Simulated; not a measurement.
# Mn3Al: how settings move the results, part 3 of 4

Aim, for Mn3Al: relax the cell with several choices of dispersion correction.

DFT PBEsol, scalar-relativistic, plane waves, PAW for the base; runs at other levels say so in their headings and inputs. Steps at another level of theory say so in their titles or inputs.

### Step 5. Relaxing with dispersion correction D4

input.yaml

```yaml
crystal:
  lattice:
    - [0.0, 2.858028, 2.858028]
    - [2.858028, 0.0, 2.858028]
    - [2.858028, 2.858028, 0.0]
  atoms:
    - { symbol: Mn, position: [0.75, 0.75, 0.75], spin: -1.26 }
    - { symbol: Mn, position: [0.25, 0.25, 0.25], spin: -1.26 }
    - { symbol: Mn, position: [0.0, 0.0, 0.0], spin: 2.54 }
    - { symbol: Al, position: [0.5, 0.5, 0.5] }
basis:
  ecutwfc: 420
kpoints:
  mp_grid: { grid: [12, 12, 12] }
hamiltonian:
  xc: pbesol
  dispersion: d4
scf:
  occupations: { method: gaussian, width: 0.1 }
output:
  forces: true
  stress: true
  eigenvalues: true
  populations: true
magnetization:
  spin_polarized: true
relax:
  adjacent_minimum: "off"
  f_tol: 0.01
  max_steps: 60
  cell: { stress_tol: 0.05 }
```

Run with:

```
dft run input.yaml --threads 1 --pin off --max-ram 2560MiB --backend cpu --events-out ev --progress --plain --runs-dir out
```

Log:

```text
Warning: RAYON_NUM_THREADS=1 ignored (pool sized by the plan → 1); use --threads N
Engine: dft, x86_64-unknown-linux-gnu
Pseudopotentials: kind: paw
Pseudopotential: Mn, paw, valence charge 15, recommended cutoff 420 eV (normal), Mn.paw
Pseudopotential: Al, paw, valence charge 3, recommended cutoff 420 eV (normal), Al.paw
Functional definition: PBEsol
  exchange = pbesol_x
  correlation = pbesol_c
Crystal: 4 atoms, lattice volume = 46.691 Å³
Basis set: ecut = 420 eV, 941 PW (Γ), exchange–correlation on 60×60×60 points (8 copies of the dense FFT grid, shifted against one another)
Bands: 32, of which v1, the nominal top of the filled ones, is band 24 counted from 1 (23 counted from 0)
Symmetry: 48 space group operations
Space group: Fm-3m (ITA 225), of the structure as read, at distance tolerance 3.6e-5 Å
Magnetic group: BNS 225.116 (UNI 1618), of the structure as read, at distance tolerance 3.6e-5 Å
k-points: 72 of 1728
Non-local potential: Mn, projectors of the file, l = 0: 3, l = 1: 2, l = 2: 3, l = 3: 1
Non-local potential: Al, projectors of the file, l = 0: 2, l = 1: 2, l = 2: 1
PAW form: soft (Blöchl's): semilocal exchange-correlation on the pseudo side does not see the compensation charge
PAW frozen core: Mn, regenerated for the run's functional, and the local potential with it (the file was generated under x = pbe(κ = 0.804, μ = 0.2195149727645171), c = pbe(β = 0.06672455060314922))
PAW frozen core: Al, regenerated for the run's functional, and the local potential with it (the file was generated under x = pbe(κ = 0.804, μ = 0.2195149727645171), c = pbe(β = 0.06672455060314922))
PAW one-centre angular grid: Mn, 590 points (default); XC on 64 Gauss nodes
PAW one-centre angular grid: Al, 110 points (default); XC on 64 Gauss nodes
Initial density: superposition of atomic densities (chi_scale 0.1, normalization cell)
Starting moments: Σ|m| = 5.06 μB on 3 of 4 sites
Initial wavefunctions: pseudopotential atomic-orbital guess
Functional: x = pbesol(κ = 0.804, μ = 0.12345679012345678), c = pbesol(β = 0.046)
SCF iter   1: F=—  HF=-12132.946786 eV  |F-HF|=—  |Δ(HF+E_count)|=         —  Δρ=7.09e-2 (↑6.46e-2 ↓7.09e-2)  dr2=5.69e0  dr2_m=1.74e-1  M=0.000 μB ∫|m|=4.483 μB  β_m=0.30  ethr=3.10e-3  ⟨swp⟩=4.7  Hψ=15620  notcnv=0
Mixer restart at iter 1: flushing history
preconditioner: auto → Kerker (q_TF=auto, 2.741 Å⁻¹)  [metal: Δε(μ)=0.005 eV  Ē_g=5.566 eV  σ=0.100 eV  W_gap=0.03  n_scr=14 (ndim 8)  ℏωp=26.6 eV  f_vac=0.000  D(μ)=3.46/eV (n_scr^D=50)]
spin=Collinear: Kerker preconditioning applied to the charge; magnetization (m = ρ↑ − ρ↓) channel mixes plain (no charge-response kernel on spin).
SCF iter   2: F=—  HF=-12130.289525 eV  |F-HF|=—  |Δ(HF+E_count)|=    2.66e0  Δρ=2.97e-2 (↑2.12e-2 ↓2.97e-2)  dr2=7.48e-1  dr2_m=5.78e-2  M=0.000 μB ∫|m|=4.672 μB  β_m=0.37  ethr=3.10e-3  ⟨swp⟩=3.1  Hψ=8919  notcnv=0  defer=240
SCF iter   3: F=—  HF=-12130.988122 eV  |F-HF|=—  |Δ(HF+E_count)|=   6.99e-1  Δρ=1.52e-2 (↑1.08e-2 ↓1.52e-2)  dr2=1.92e-1  dr2_m=2.74e-2  M=0.001 μB ∫|m|=4.766 μB  β_m=0.68  ethr=1.56e-3  ⟨swp⟩=2.1  Hψ=6750  notcnv=0  defer=240
SCF iter   4: F=—  HF=-12132.075864 eV  |F-HF|=—  |Δ(HF+E_count)|=         —  Δρ=1.13e-2 (↑8.83e-3 ↓1.13e-2)  dr2=1.68e-1  dr2_m=1.07e-2  M=0.002 μB ∫|m|=4.881 μB  β_m=0.68  ethr=4.01e-4  ⟨swp⟩=2.2  Hψ=8196  notcnv=0  defer=232
Mixer restart at iter 4: flushing history
SCF iter   5: F=—  HF=-12132.164591 eV  |F-HF|=—  |Δ(HF+E_count)|=   8.87e-2  Δρ=4.74e-3 (↑3.89e-3 ↓4.74e-3)  dr2=3.13e-2  dr2_m=5.70e-4  M=0.003 μB ∫|m|=4.851 μB  β_m=0.66  ethr=3.50e-4  ⟨swp⟩=2.1  Hψ=7291  notcnv=0  defer=231
SCF iter   6: F=—  HF=-12132.153397 eV  |F-HF|=—  |Δ(HF+E_count)|=   1.12e-2  Δρ=3.79e-3 (↑2.76e-3 ↓3.79e-3)  dr2=2.56e-2  dr2_m=7.96e-4  M=0.002 μB ∫|m|=4.891 μB  β_m=0.72  ethr=6.51e-5  ⟨swp⟩=2.0  Hψ=9189  notcnv=0  defer=231
SCF iter   7: F=—  HF=-12132.147546 eV  |F-HF|=—  |Δ(HF+E_count)|=   5.85e-3  Δρ=2.05e-3 (↑2.05e-3 ↓1.02e-3)  dr2=2.59e-3  dr2_m=3.01e-4  M=0.003 μB ∫|m|=4.919 μB  β_m=0.66  ethr=5.34e-5  ⟨swp⟩=2.0  Hψ=7281  notcnv=0  defer=231
SCF iter   8: F=—  HF=-12132.147681 eV  |F-HF|=—  |Δ(HF+E_count)|=   1.35e-4  Δρ=1.11e-3 (↑1.11e-3 ↓1.08e-3)  dr2=1.53e-3  dr2_m=2.49e-5  M=0.002 μB ∫|m|=4.911 μB  β_m=0.83  ethr=5.39e-6  ⟨swp⟩=2.1  Hψ=6576  notcnv=0  defer=231
SCF iter   9: F=—  HF=-12132.148874 eV  |F-HF|=—  |Δ(HF+E_count)|=   1.19e-3  Δρ=7.51e-4 (↑7.51e-4 ↓4.97e-4)  dr2=1.41e-4  dr2_m=1.29e-4  M=0.002 μB ∫|m|=4.925 μB  β_m=0.89  ethr=3.18e-6  ⟨swp⟩=2.2  Hψ=6686  notcnv=0  defer=231
SCF iter  10: F=—  HF=-12132.148877 eV  |F-HF|=—  |Δ(HF+E_count)|=   2.87e-6  Δρ=4.19e-4 (↑4.19e-4 ↓2.11e-4)  dr2=5.32e-5  dr2_m=2.77e-5  M=0.002 μB ∫|m|=4.928 μB  β_m=0.95  ethr=2.93e-7  ⟨swp⟩=2.0  Hψ=5847  notcnv=0  defer=231
SCF iter  11: F=—  HF=-12132.148865 eV  |F-HF|=—  |Δ(HF+E_count)|=   1.19e-5  Δρ=5.13e-5 (↑5.13e-5 ↓2.18e-5)  dr2=2.20e-6  dr2_m=1.03e-7  M=0.002 μB ∫|m|=4.926 μB  β_m=0.97  ethr=1.11e-7  ⟨swp⟩=2.0  Hψ=7029  notcnv=0  defer=231
SCF iter  12: F=—  HF=-12132.148865 eV  |F-HF|=—  |Δ(HF+E_count)|=   1.48e-7  Δρ=5.66e-6 (↑5.66e-6 ↓4.07e-6)  dr2=1.92e-8  dr2_m=4.99e-9  M=0.002 μB ∫|m|=4.925 μB  β_m=0.99  ethr=4.58e-9  ⟨swp⟩=2.3  Hψ=6954  notcnv=0  defer=231
SCF iter  13: F=—  HF=-12132.148865 eV  |F-HF|=—  |Δ(HF+E_count)|=   2.43e-9  Δρ=7.89e-6 (↑7.89e-6 ↓1.93e-6)  dr2=3.22e-8  dr2_m=5.86e-9  M=0.002 μB ∫|m|=4.925 μB  β_m=0.99  ethr=3.99e-11  ⟨swp⟩=2.1  Hψ=6297  notcnv=0  defer=231
SCF iter  14: F=-12132.148865 eV  HF=-12132.148865 eV  |F-HF|=2.42e-9  |Δ(HF+E_count)|=   2.16e-9  Δρ=1.16e-6 (↑1.16e-6 ↓8.82e-7)  dr2=2.22e-9  dr2_m=1.60e-11  M=0.002 μB ∫|m|=4.925 μB  ethr=3.99e-11  ⟨swp⟩=7.1  Hψ=16518  notcnv=0
SCF 1 converged in 14 iterations: F = -12132.148865 eV  dr2 = 2.22e-9
relax step   1: F+E_penalty+E_count = -12132.14886511 eV  Δ(F+E_penalty+E_count) = +0.000e0 eV  max|allowed force component| = 5.782e-18 eV/Å  Δτ_max = 0.0000 Å  P = -5.561 GPa  Ω = 46.691 Å³  (14 SCF iters, dr2 threshold 1.00e-7 eV, accepted)
[... 18 lines left out ...]
relax step   2: F+E_penalty+E_count = -12132.17174596 eV  Δ(F+E_penalty+E_count) = -2.288e-2 eV  max|allowed force component| = 1.106e-17 eV/Å  Δτ_max = 0.0000 Å  P = -2.677 GPa  Ω = 45.818 Å³  energy of the carried Pulay correction = +2.691e-4 eV  (10 SCF iters, dr2 threshold 4.00e-7 eV, accepted)
[... 15 lines left out ...]
relax step   3: F+E_penalty+E_count = -12132.17810500 eV  Δ(F+E_penalty+E_count) = -6.359e-3 eV  max|allowed force component| = 1.344e-17 eV/Å  Δτ_max = 0.0000 Å  P = +0.219 GPa  Ω = 45.036 Å³  energy of the carried Pulay correction = +5.144e-4 eV  (11 SCF iters, dr2 threshold 4.00e-7 eV, accepted)
[... 12 lines left out ...]
relax step   4: F+E_penalty+E_count = -12132.17812533 eV  Δ(F+E_penalty+E_count) = -2.033e-5 eV  max|allowed force component| = 1.388e-17 eV/Å  Δτ_max = 0.0000 Å  P = -0.006 GPa  Ω = 45.094 Å³  energy of the carried Pulay correction = +4.960e-4 eV  (8 SCF iters, dr2 threshold 1.20e-7 eV, accepted)
[... 13 lines left out ...]
relax step   5: F+E_penalty+E_count = -12132.17771942 eV  Δ(F+E_penalty+E_count) = +4.059e-4 eV  max|allowed force component| = 1.055e-17 eV/Å  Δτ_max = 0.0000 Å  P = -0.019 GPa  Ω = 45.094 Å³  stress off target by 1.85e-2 GPa  SCF on the basis re-selected at this cell (its energy is not comparable with the rows above)  (8 SCF iters)
basis re-selected at this cell: Δ(F+E_penalty+E_count) = +4.059e-4 eV, ΔP = -0.013 GPa vs the last step (what re-selecting the basis moved, of the pressure what is left beyond the Pulay correction that the steps carried, after the strain that the cell walked since its last selection, with what the two solves' SCF thresholds leave and, on support functions, any second-order correction that the steps lacked; it is no measure of the basis error at this ecutwfc). The dense FFT grid was sized anew with the basis: this SCF ran on 27×27×27 points, the steps before it on 30×30×30, so part of this shift can come from that change (see relax.cell in the input reference). This SCF's stress stands 1.85e-2 GPa from its target on what of the cell is left free (relax.cell.stress_tol is 5.00e-2 GPa) and its largest allowed force component is 1.06e-17 eV/Å (relax.f_tol is 1.00e-2 eV/Å): within both
SCF converged after 8 iterations
Magnetization: 0.0054 μB (24.0027 up, 23.9973 down)
Absolute magnetization: 4.3829 μB (∫|ρ↑−ρ↓|, with the PAW one-centre terms)
Spin contamination: 1.6037 ħ² per cell (⟨S²⟩ above its minimum at these occupations)
Per-site moments (μB) at R_I (Å): [(-1.0101835950466216, 1.0092169337936416), (-1.0101835950466223, 1.009216933793642), (2.0568137717676627, 1.0092169337936419), (-0.0024680025387931455, 1.0092169337936416)]
Free energy (F): -12132.177719 eV
Harris-Foulkes:  -12132.177719 eV  (|F-HF|=5.46e-12)
Internal energy: -12132.152092 eV  (E = F + TS)
E sigma→0 (E₀):  -12132.164906 eV
Entropy (-TS):   -0.025628 eV (-6.407 meV/atom)
Fermi energy:    17.291107 eV
--- Per-component energies (eV) ---
  E_band       = -567.734925
  E_kinetic    = 952.714783
  E_local      = -5750.005690  (includes V_loc(G=0)·N_el)
  E_nonlocal   = 730.558918
  E_hartree    = 2430.188382
  E_xc         = -385.845471
  E_vxc        = -474.717569  (∫ρ·V_xc dr)
  E_paw        = -4259.694581  (= ΣΔE_a)
  E_vpaw       = -886.662145  (= ΣTr[D̂ρ^β])
  E_aug_tail   = -0.000032  (compensation charges beyond the density's cutoff)
  E_ewald      = -5849.659465
  E_disp       = -0.937026  (pairwise vdW)
  E_core_change = 0.528090  (= ΣΔE_core)
  E_smearing   = -0.025628  (= −TS)
  E_closure    = -0.000000  (closes the sum)
  Σ components = -12132.177719   (vs F -12132.177719, Δ=0.00e0)
--- Forces (eV/Å), atoms counted from 1 ---
  atom   1  Mn     0.00000000    -0.00000000    -0.00000000
  atom   2  Mn     0.00000000     0.00000000     0.00000000
  atom   3  Mn    -0.00000000     0.00000000    -0.00000000
  atom   4  Al    -0.00000000     0.00000000     0.00000000
  max |Σ_I F_I| component: 4.63e-18 eV/Å
--- Stress (GPa, compression-positive) ---
       -0.018523       0.000000       0.000000
        0.000000      -0.018523       0.000000
       -0.000000       0.000000      -0.018523
  P = ⅓ Tr σ = -0.0185 GPa (-0.185 kbar)
--- Band table (eV; the first three rows and the last of 144) ---
  k-point 0 ↑: bands = ["-62.9561", "-60.8726", "-60.8438", "-31.8299", "-31.8299", "-31.8299", "-29.8281", "-29.8281", "-29.8281", "-29.7164", "-29.7164", "-29.7164", "7.5653", "13.3784", "13.3784", "14.3580", "14.3580", "14.3580", "14.6562", "14.6562", "14.6562", "17.3114", "17.3114", "18.2558", "18.2558", "18.2558", "18.7213", "18.7213", "23.7731", "23.7731", "23.7731", "24.2977"]
[... 3 lines left out ...]
--- Relaxed structure (4 steps of the walk, 4 accepted, 1 SCFs on fresh bases) ---
  F+E_penalty+E_count = -12132.17771942 eV   max|allowed force component| = 1.055e-17 eV/Å   (the final SCF, on the basis selected at the relaxed cell)
  cell:  # Å, volume = 45.0941 Å³
    - [1.9107645123358464e-34, 2.82507475586176, 2.82507475586176]
    - [2.82507475586176, -9.299053960034451e-34, 2.82507475586176]
    - [2.82507475586176, 2.82507475586176, -2.9298389189149636e-34]
  atoms:
    - { symbol: Mn, position: [0.7499999999999999, 0.7499999999999999, 0.7499999999999999] }
    - { symbol: Mn, position: [0.25, 0.25, 0.25] }
    - { symbol: Mn, position: [5.887929630320806e-34, -5.793605838605477e-34, -2.56732086633782e-34] }
    - { symbol: Al, position: [0.5, 0.5, 0.5] }
--- Löwdin populations: 4 sites ---
  site symbol       q [e]    m [muB]
     0     Mn     14.6748    -1.1128
     1     Mn     14.6748    -1.1128
     2     Mn     14.4771     2.2212
     3     Al      3.6935     0.0111
  spilling = 0.009995 (of n_electrons = 48.000000)
```

It took 2.9 min on 1 thread of Intel Xeon at 2.50GHz (Skylake/Cascade Lake), shared host; peak memory 0.51 GiB.

Step by step:

```csv
step,E - E(step 1) (eV/cell),largest force component (eV/Å),pressure (GPa),volume (Å³)
1,0.0000,0.0000,-5.56,46.69
2,-0.0229,0.0000,-2.68,45.82
3,-0.0292,0.0000,0.22,45.04
4,-0.0293,0.0000,-0.01,45.09
5,-0.0289,0.0000,-0.02,45.09
```

Step 1 is the start. Step 5 repeats the geometry before it on a plane-wave basis chosen anew for that cell, so its energy need not be comparable with the rows above.

Lengths and angles in the start's conventional setting:

|  | before | after | change |
| --- | --- | --- | --- |
| a (Å) | 5.716 | 5.650 | -1.2 % |
| b (Å) | 5.716 | 5.650 | -1.2 % |
| c (Å) | 5.716 | 5.650 | -1.2 % |
| volume (Å³/atom) | 11.67 | 11.27 | -3.4 % |
| shortest distance (Å) | 2.475 | 2.447 | -1.2 % |
| space group (0.01 Å) | Fm-3m | Fm-3m | same |

Forces and stress were held to the start's 48 operations: a distortion of lower symmetry was not tested.

This run gives -3033.0412 eV/atom at zero smearing, volume 11.27 Å³/atom and no gap on the mesh. Site moments in spheres: Mn -1.01 (×2), Mn +2.06 μB; cell moment 0.01 μB.

(Continued in part 4 of 4.)
